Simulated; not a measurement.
# The arsenic atom (quartet): density functionals in aug-cc-pVTZ, part 2 of 2

Gaussian basis; aug-cc-pVTZ, all electrons in the functionals, frozen cores in the correlation of double hybrids and RPA. The steps go on from the part before.

## 11. r2SCAN0 (unrestricted)

in.yaml reads:

```yaml
crystal:
  periodic: [false, false, false]
  atoms:
    - {symbol: As, position_ang: [0.000000, 0.000000, 0.000000]}
basis:
  gaussian: {orbitals: aug-cc-pVTZ}
magnetization: {spin_polarized: true, initial_magnetization: 3}
hamiltonian: {xc: {name: r2SCAN0}}
```

The run is started by

```bash
$ dft run in.yaml --threads 1 --pin off --events-out ev --progress --plain --max-ram 2393MiB
```

Standard output, cut to the lines that bear on the results:

```text
Functional definition: r2SCAN0
  name "r2SCAN0"
  cite "Bursch, Neugebauer, Ehlert & Grimme, J. Chem. Phys. 156, 134105 (2022) doi:10.1063/5.0086040"
  cite "Furness, Kaplan, Ning, Perdew & Sun, J. Phys. Chem. Lett. 11, 8208 (2020) doi:10.1021/acs.jpclett.0c02405"
  cite "Furness, Kaplan, Ning, Perdew & Sun, J. Phys. Chem. Lett. 11, 9248 (2020) doi:10.1021/acs.jpclett.0c03077"
  parent r2scan
[...]
371 factors; integrals over basis functions are off by at most 1.4e-4 eV
[...]
mean field -60840.12537325 eV, -2235.8333685487 hartree, gradient 3.7e-5 eV, S^2 3.750669; 0 other end points of the search recorded, 0 dependent functions left out
reference -60840.12538240 eV, -2235.8333688852 hartree; 18, 15 occupied and 41, 44 virtual orbitals, 371 factors
Total energy: -60840.12538240 eV, -2235.8333688852 hartree
```

Run time: 1.5 s. Hardware: 1 thread of Intel Xeon Platinum 8488C, shared host.

From the report: ⟨S²⟩ of the determinant 3.751 (pure quartet: 3.75).

## 12. BHLYP (unrestricted)

in.yaml: that of step 11 with these lines changed.

```diff
@@ -7,2 +7,2 @@
 magnetization: {spin_polarized: true, initial_magnetization: 3}
-hamiltonian: {xc: {name: r2SCAN0}}
+hamiltonian: {xc: {name: BHLYP}}
```

Same command.

Standard output:

```text
Functional definition: BHLYP
  name "BHLYP"
  cite "Becke, J. Chem. Phys. 98, 1372 (1993) doi:10.1063/1.464304"
  cite "Becke, Phys. Rev. A 38, 3098 (1988) doi:10.1103/PhysRevA.38.3098"
  cite "Lee, Yang & Parr, Phys. Rev. B 37, 785 (1988) doi:10.1103/PhysRevB.37.785"
  parameter a = 0.5
  exchange = (1 - a)*b88_x + a*exact_x
  correlation = lyp_c
371 factors; integrals over basis functions are off by at most 1.4e-4 eV
mean field evaluation 1: about -60840.3445 eV, gradient 2.3e0 eV
mean field evaluation 2: about -60840.3793 eV, gradient 5.1e-1 eV
mean field evaluation 4: about -60840.3811 eV, gradient 5.1e-1 eV
mean field evaluation 8: about -60840.3830 eV, gradient 3.1e-3 eV
mean field -60840.38296767 eV, -2235.8428349692 hartree, gradient 1.4e-5 eV, S^2 3.750512; 0 other end points of the search recorded, 0 dependent functions left out
reference -60840.38307724 eV, -2235.8428389957 hartree; 18, 15 occupied and 41, 44 virtual orbitals, 371 factors
Total energy: -60840.38307724 eV, -2235.8428389957 hartree
```

Run time: 0.85 s. Hardware: 1 thread of Intel Xeon Platinum 8488C, shared host.

From the report: ⟨S²⟩ of the determinant 3.751 (pure quartet: 3.75).

## 13. CAM-B3LYP (unrestricted)

in.yaml: that of step 12 with these lines changed.

```diff
@@ -7,2 +7,2 @@
 magnetization: {spin_polarized: true, initial_magnetization: 3}
-hamiltonian: {xc: {name: BHLYP}}
+hamiltonian: {xc: {name: CAM-B3LYP}}
```

Launched as before.

Standard output, cut to the lines that bear on the results:

```text
Functional definition: CAM-B3LYP
  name "CAM-B3LYP"
  cite "Yanai, Tew & Handy, Chem. Phys. Lett. 393, 51 (2004) doi:10.1016/j.cplett.2004.06.011"
  cite "Iikura, Tsuneda, Yanai & Hirao, J. Chem. Phys. 115, 3540 (2001) doi:10.1063/1.1383587"
  cite "Becke, Phys. Rev. A 38, 3098 (1988) doi:10.1103/PhysRevA.38.3098"
  cite "Lee, Yang & Parr, Phys. Rev. B 37, 785 (1988) doi:10.1103/PhysRevB.37.785"
  cite "Vosko, Wilk & Nusair, Can. J. Phys. 58, 1200 (1980) doi:10.1139/p80-159"
[...]
  # Exact exchange under (alpha + beta erf(omega r))/r, Becke's under what is left of 1/r.
[...]
371 factors; integrals over basis functions are off by at most 1.4e-4 eV
116 factors; integrals over basis functions are off by at most 1.7e-4 eV
[...]
mean field -60843.92780403 eV, -2235.9731053025 hartree, gradient 2.0e-5 eV, S^2 3.750432; 0 other end points of the search recorded, 0 dependent functions left out
reference -60843.92788418 eV, -2235.9731082481 hartree; 18, 15 occupied and 41, 44 virtual orbitals, 371 factors
Total energy: -60843.92788418 eV, -2235.9731082481 hartree
```

It took 0.96 s on 1 thread of Intel Xeon Platinum 8488C, shared host.

From the report: ⟨S²⟩ of the determinant 3.750 (pure quartet: 3.75).

## 14. wB97X-V (unrestricted)

in.yaml: that of step 13 with these lines changed.

```diff
@@ -7,2 +7,2 @@
 magnetization: {spin_polarized: true, initial_magnetization: 3}
-hamiltonian: {xc: {name: CAM-B3LYP}}
+hamiltonian: {xc: {name: wB97X-V}}
```

Launched as before.

Standard output, cut to the lines that bear on the results:

```text
Functional definition: wB97X-V
  name "wB97X-V"
  cite "Mardirossian & Head-Gordon, Phys. Chem. Chem. Phys. 16, 9904 (2014) doi:10.1039/C3CP54374A"
  cite "Becke, J. Chem. Phys. 107, 8554 (1997) doi:10.1063/1.475007"
  cite "Vydrov & Van Voorhis, J. Chem. Phys. 133, 244103 (2010) doi:10.1063/1.3521275"
[...]
      + integral(e_c_pw_opposite_spin*poly(b97_u_opposite, cos0, cos1)) + vv10(b, c)
371 factors; integrals over basis functions are off by at most 1.4e-4 eV
104 factors; integrals over basis functions are off by at most 6.9e-5 eV
[...]
mean field -60834.75352130 eV, -2235.6359566307 hartree, gradient 6.6e-5 eV, S^2 3.750474; 0 other end points of the search recorded, 0 dependent functions left out
reference -60834.75352385 eV, -2235.6359567245 hartree; 18, 15 occupied and 41, 44 virtual orbitals, 371 factors
Total energy: -60834.75352385 eV, -2235.6359567245 hartree
```

Wall time 2.1 s (1 thread of Intel Xeon Platinum 8488C, shared host).

From the report: ⟨S²⟩ of the determinant 3.750 (pure quartet: 3.75).

## 15. wB97M-V (unrestricted)

in.yaml: that of step 14 with these lines changed.

```diff
@@ -7,2 +7,3 @@
 magnetization: {spin_polarized: true, initial_magnetization: 3}
-hamiltonian: {xc: {name: wB97X-V}}
+hamiltonian: {xc: {name: wB97M-V}}
+output: {orbitals: {seedname: orbitals}}
```

Launched as before.

Standard output, cut to the lines that bear on the results:

```text
Functional definition: wB97M-V
  name "wB97M-V"
  cite "Mardirossian & Head-Gordon, J. Chem. Phys. 144, 214110 (2016) doi:10.1063/1.4952647"
  cite "Becke, J. Chem. Phys. 107, 8554 (1997) doi:10.1063/1.475007"
  cite "Vydrov & Van Voorhis, J. Chem. Phys. 133, 244103 (2010) doi:10.1063/1.3521275"
  # Of w^i u^j: cxij and so on, Table III.
[...]
  gx(w, u) = 1 - cx + cx01*u + cx10*w
  gss(w, u) = css00 + css04*u^4 + css10*w + css20*w^2 + css43*w^4*u^3
  gos(w, u) = cos00 + cos10*w + (cos20 + cos21*u)*w^2 + (cos60 + cos61*u)*w^6
[...]
      + integral(e_c_pw_mod_opposite_spin*gos(b97_w_opposite, b97_u_opposite)) + vv10(b, c)
371 factors; integrals over basis functions are off by at most 1.4e-4 eV
104 factors; integrals over basis functions are off by at most 6.9e-5 eV
[...]
mean field -60837.34142175 eV, -2235.7310602183 hartree, gradient 6.2e-5 eV, S^2 3.750556; 0 other end points of the search recorded, 0 dependent functions left out
reference -60837.34146473 eV, -2235.7310617975 hartree; 18, 15 occupied and 41, 44 virtual orbitals, 371 factors
Total energy: -60837.34146473 eV, -2235.7310617975 hartree
```

Run time: 2.4 s. Hardware: 1 thread of Intel Xeon Platinum 8488C, shared host.

From the report: ⟨S²⟩ of the determinant 3.751 (pure quartet: 3.75).

## 16. HSE06 (unrestricted)

in.yaml: that of step 15 with these lines changed.

```diff
@@ -7,3 +7,2 @@
 magnetization: {spin_polarized: true, initial_magnetization: 3}
-hamiltonian: {xc: {name: wB97M-V}}
-output: {orbitals: {seedname: orbitals}}
+hamiltonian: {xc: {name: HSE06}}
```

Launched as before.

Standard output, cut to the lines that bear on the results:

```text
Functional definition: HSE06
  name "HSE06"
  cite "Heyd, Scuseria & Ernzerhof, J. Chem. Phys. 118, 8207 (2003) doi:10.1063/1.1564060"
  cite "Krukau, Vydrov, Izmaylov & Scuseria, J. Chem. Phys. 125, 224106 (2006) doi:10.1063/1.2404663"
  cite "Heyd & Scuseria, J. Chem. Phys. 120, 7274 (2004) doi:10.1063/1.1668634"
  cite "Ernzerhof & Perdew, J. Chem. Phys. 109, 3313 (1998) doi:10.1063/1.476928"
  cite "Perdew, Burke & Ernzerhof, Phys. Rev. Lett. 77, 3865 (1996) doi:10.1103/PhysRevLett.77.3865"
  parent pbe
[...]
  # The whole range is PBE's own exchange, as in plane waves. The composition of these papers is wPBEh.
[...]
371 factors; integrals over basis functions are off by at most 1.4e-4 eV
26 factors; integrals over basis functions are off by at most 9.0e-5 eV
[...]
mean field -60833.33476796 eV, -2235.5838184072 hartree, gradient 3.9e-5 eV, S^2 3.750582; 0 other end points of the search recorded, 0 dependent functions left out
reference -60833.33481001 eV, -2235.5838199525 hartree; 18, 15 occupied and 41, 44 virtual orbitals, 371 factors
Total energy: -60833.33481001 eV, -2235.5838199525 hartree
```

Run time: 1.1 s. Hardware: 1 thread of Intel Xeon Platinum 8488C, shared host.

From the report: ⟨S²⟩ of the determinant 3.751 (pure quartet: 3.75).

## 17. B2PLYP (unrestricted)

in.yaml: that of step 16 with these lines changed.

```diff
@@ -7,2 +7,3 @@
 magnetization: {spin_polarized: true, initial_magnetization: 3}
-hamiltonian: {xc: {name: HSE06}}
+hamiltonian: {xc: {name: B2PLYP}}
+correlation: {electrons: outside_noble_gas}
```

Same command.

Standard output, cut to the lines that bear on the results:

```text
Functional definition: B2PLYP
  name "B2PLYP"
  cite "Grimme, J. Chem. Phys. 124, 034108 (2006) doi:10.1063/1.2148954"
  cite "Becke, Phys. Rev. A 38, 3098 (1988) doi:10.1103/PhysRevA.38.3098"
  cite "Lee, Yang & Parr, Phys. Rev. B 37, 785 (1988) doi:10.1103/PhysRevB.37.785"
[...]
371 factors; integrals over basis functions are off by at most 1.4e-4 eV
[...]
mean field -60828.86005484 eV, -2235.4193757330 hartree, gradient 9.2e-7 eV, S^2 3.750594; 0 other end points of the search recorded, 0 dependent functions left out
14 core orbitals not correlated: weight in the atoms' cores, before any rotation towards them, 1.000 or more for the frozen orbitals, at most 0.000 for the correlated occupied ones
reference -60828.86015873 eV, -2235.4193795512 hartree; 4, 1 occupied and 41, 44 virtual orbitals, 371 factors
second order -2.40883385 eV of doubles, -0.00000000 eV of singles
Total energy: -60829.51054387 eV, -2235.4432807643 hartree
```

It took 0.93 s on 1 thread of Intel Xeon Platinum 8488C, shared host.

From the report: ⟨S²⟩ of the determinant 3.751 (pure quartet: 3.75).

## 18. PBE-QIDH (unrestricted)

in.yaml: that of step 17 with these lines changed.

```diff
@@ -7,3 +7,3 @@
 magnetization: {spin_polarized: true, initial_magnetization: 3}
-hamiltonian: {xc: {name: B2PLYP}}
+hamiltonian: {xc: {name: PBE-QIDH}}
 correlation: {electrons: outside_noble_gas}
```

Same command.

Standard output, cut to the lines that bear on the results:

```text
Functional definition: PBE-QIDH
  name "PBE-QIDH"
  cite "Brémond, Sancho-García, Pérez-Jiménez & Adamo, J. Chem. Phys. 141, 031101 (2014) doi:10.1063/1.4890314"
  cite "Perdew, Burke & Ernzerhof, Phys. Rev. Lett. 77, 3865 (1996) doi:10.1103/PhysRevLett.77.3865"
[...]
371 factors; integrals over basis functions are off by at most 1.4e-4 eV
[...]
mean field -60822.55924993 eV, -2235.1878254237 hartree, gradient 2.3e-6 eV, S^2 3.750754; 0 other end points of the search recorded, 0 dependent functions left out
14 core orbitals not correlated: weight in the atoms' cores, before any rotation towards them, 1.000 or more for the frozen orbitals, at most 0.000 for the correlated occupied ones
reference -60822.55926010 eV, -2235.1878257972 hartree; 4, 1 occupied and 41, 44 virtual orbitals, 371 factors
second order -2.23501553 eV of doubles, -0.00000000 eV of singles
Total energy: -60823.30426527 eV, -2235.2152042324 hartree
```

Run time: 0.96 s. Hardware: 1 thread of Intel Xeon Platinum 8488C, shared host.

From the report: ⟨S²⟩ of the determinant 3.751 (pure quartet: 3.75).

## 19. RPA-PBE

in.yaml reads:

```yaml
crystal:
  periodic: [false, false, false]
  atoms:
    - {symbol: As, position_ang: [0.000000, 0.000000, 0.000000]}
basis:
  gaussian: {orbitals: aug-cc-pVTZ}
magnetization: {spin_polarized: true, initial_magnetization: 3}
hamiltonian: {xc: {name: PBE}}
correlation: {method: rpa, electrons: outside_noble_gas}
```

The command is unchanged.

Standard output:

```text
Functional definition: PBE
  name "PBE"
  cite "Perdew, Burke & Ernzerhof, Phys. Rev. Lett. 77, 3865 (1996) doi:10.1103/PhysRevLett.77.3865"
  parent pbe
  parameter kappa = 0.804
  parameter beta = 0.06672455060314922
  exchange = pbe_x(kappa = kappa, mu = beta*pi^2/3)
  correlation = pbe_c(beta = beta)
371 factors; integrals over basis functions are off by at most 1.4e-4 eV
mean field evaluation 1: about -60831.2719 eV, gradient 5.9e0 eV
mean field evaluation 2: about -60831.2714 eV, gradient 5.9e0 eV
mean field evaluation 4: about -60831.3933 eV, gradient 2.3e-1 eV
mean field evaluation 8: about -60831.3940 eV, gradient 8.9e-4 eV
mean field -60831.39403247 eV, -2235.5124976934 hartree, gradient 1.9e-6 eV, S^2 3.750522; 0 other end points of the search recorded, 0 dependent functions left out
14 core orbitals not correlated: weight in the atoms' cores, before any rotation towards them, 1.000 or more for the frozen orbitals, at most 0.000 for the correlated occupied ones
reference -60796.34934905 eV, -2234.2246293320 hartree; 4, 1 occupied and 41, 44 virtual orbitals, 371 factors
Total energy: -60800.47191940 eV, -2234.3761309978 hartree
```

Run time: 0.87 s. Hardware: 1 thread of Intel Xeon Platinum 8488C, shared host.

From the report: ⟨S²⟩ of the determinant 3.751 (pure quartet: 3.75).

## 20. Side by side

```tsv
functional	energy (eV)	⟨S²⟩	time
SPW92	-60750.5840	3.750	0.36 s
PBE	-60831.3941	3.751	0.63 s
BLYP	-60841.9216	3.750	0.69 s
revPBE	-60835.8419	3.751	0.6 s
r2SCAN	-60840.3508	3.751	1.2 s
B97M-V	-60829.2286	3.752	2.1 s
PBE0	-60833.2705	3.751	0.81 s
B3LYP	-60841.7072	3.750	0.99 s
r2SCANh	-60840.2562	3.751	1.2 s
r2SCAN0	-60840.1254	3.751	1.5 s
BHLYP	-60840.3831	3.751	0.85 s
CAM-B3LYP	-60843.9279	3.750	0.96 s
wB97X-V	-60834.7535	3.750	2.1 s
wB97M-V	-60837.3415	3.751	2.4 s
HSE06	-60833.3348	3.751	1.1 s
B2PLYP	-60829.5105	3.751	0.93 s
PBE-QIDH	-60823.3043	3.751	0.96 s
RPA-PBE	-60800.4719	3.751	0.87 s
```

Orbital levels of the runs that wrote orbitals: PBE HOMO -5.96, LUMO -3.66 eV; PBE0 HOMO -7.14, LUMO -2.63 eV; wB97M-V HOMO -9.11, LUMO -0.93 eV.

## 21. Results

This closing draws on all 2 parts.

```
                quantity                        value
spread of total energies                      93.3 eV
       quickest, slowest  SPW92 0.36 s, wB97M-V 2.4 s
```

In words: Total energies of different functionals can't be ranked; only differences within one functional count. These atomic energies are the zero for atomisation energies at the same level.
